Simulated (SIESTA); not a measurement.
InAg under changes of volume

One of the cells (21.213 Å³/atom); the others are scaled copies at fixed shape and fractional positions:

```xyz
2
Lattice="3.4877 0.0000 0.0000 0.0000 3.4877 0.0000 0.0000 0.0000 3.4877" Properties=species:S:1:pos:R:3 pbc="T T T"
In    1.7439    1.7439    1.7439
Ag    0.0000    0.0000    0.0000
```

The cell comes from a database or a generator and needn't be the stable form of this composition.

* Program: SIESTA 5.4.2
* Functional: PBEsol
* Potentials or basis: PseudoDojo 0.4 standard (PBEsol files)
* Basis: DZP (energy shift 0.003 Ry; two zetas on semicore shells)
* Grid cutoff: 800 Ry
* Energy shift: 0.003 Ry
* k mesh: 8 × 8 × 8
* Occupations: fermi-dirac, width 0.05 eV
* Spin: no spin polarisation

| volume (Å³/atom) | energy over the lowest point (meV/atom) | pressure (GPa) |
| --- | --- | --- |
| 19.549 | 3.41 | 2.1 |
| 19.965 | 0.00 | 0.5 |
| 20.381 | ? | ? |
| 21.213 | 11.92 | -3.2 |
| 21.629 | 21.59 | -4.2 |
| 22.045 | 33.60 | -5.0 |

What does the run at 20.381 Å³/atom give?

Energy over the lowest point 0.63 meV/atom; pressure -0.9 GPa.

Worked out: A Birch-Murnaghan fit of order 3 (a polynomial in V^(-2/3)) to the other rows has its minimum at 20.10 Å³/atom with B0 = V·E''(V) = 71 GPa and B' = 6.0. It gives 0.64 meV/atom at 20.381 Å³/atom, against the run's 0.63, and -dE/dV = -0.9 GPa, against -0.9.

Energies are extrapolated to zero smearing.

Caveats: short orbitals over semicore shells can move pressures by several GPa; the basis of atomic orbitals isn't converged, which shifts pressures, moduli and gaps.

Run times: 6 timed runs behind this (PBEsol single point; inputs of 2 atoms) needed 68 to 83 s of wall time each (median 77 s), on one thread of Intel Xeon 6975P-C (Granite Rapids). Launch command of the longest: `siesta InAg.fdf > InAg.out 2>&1`. The hosts were shared, so the times are rough.
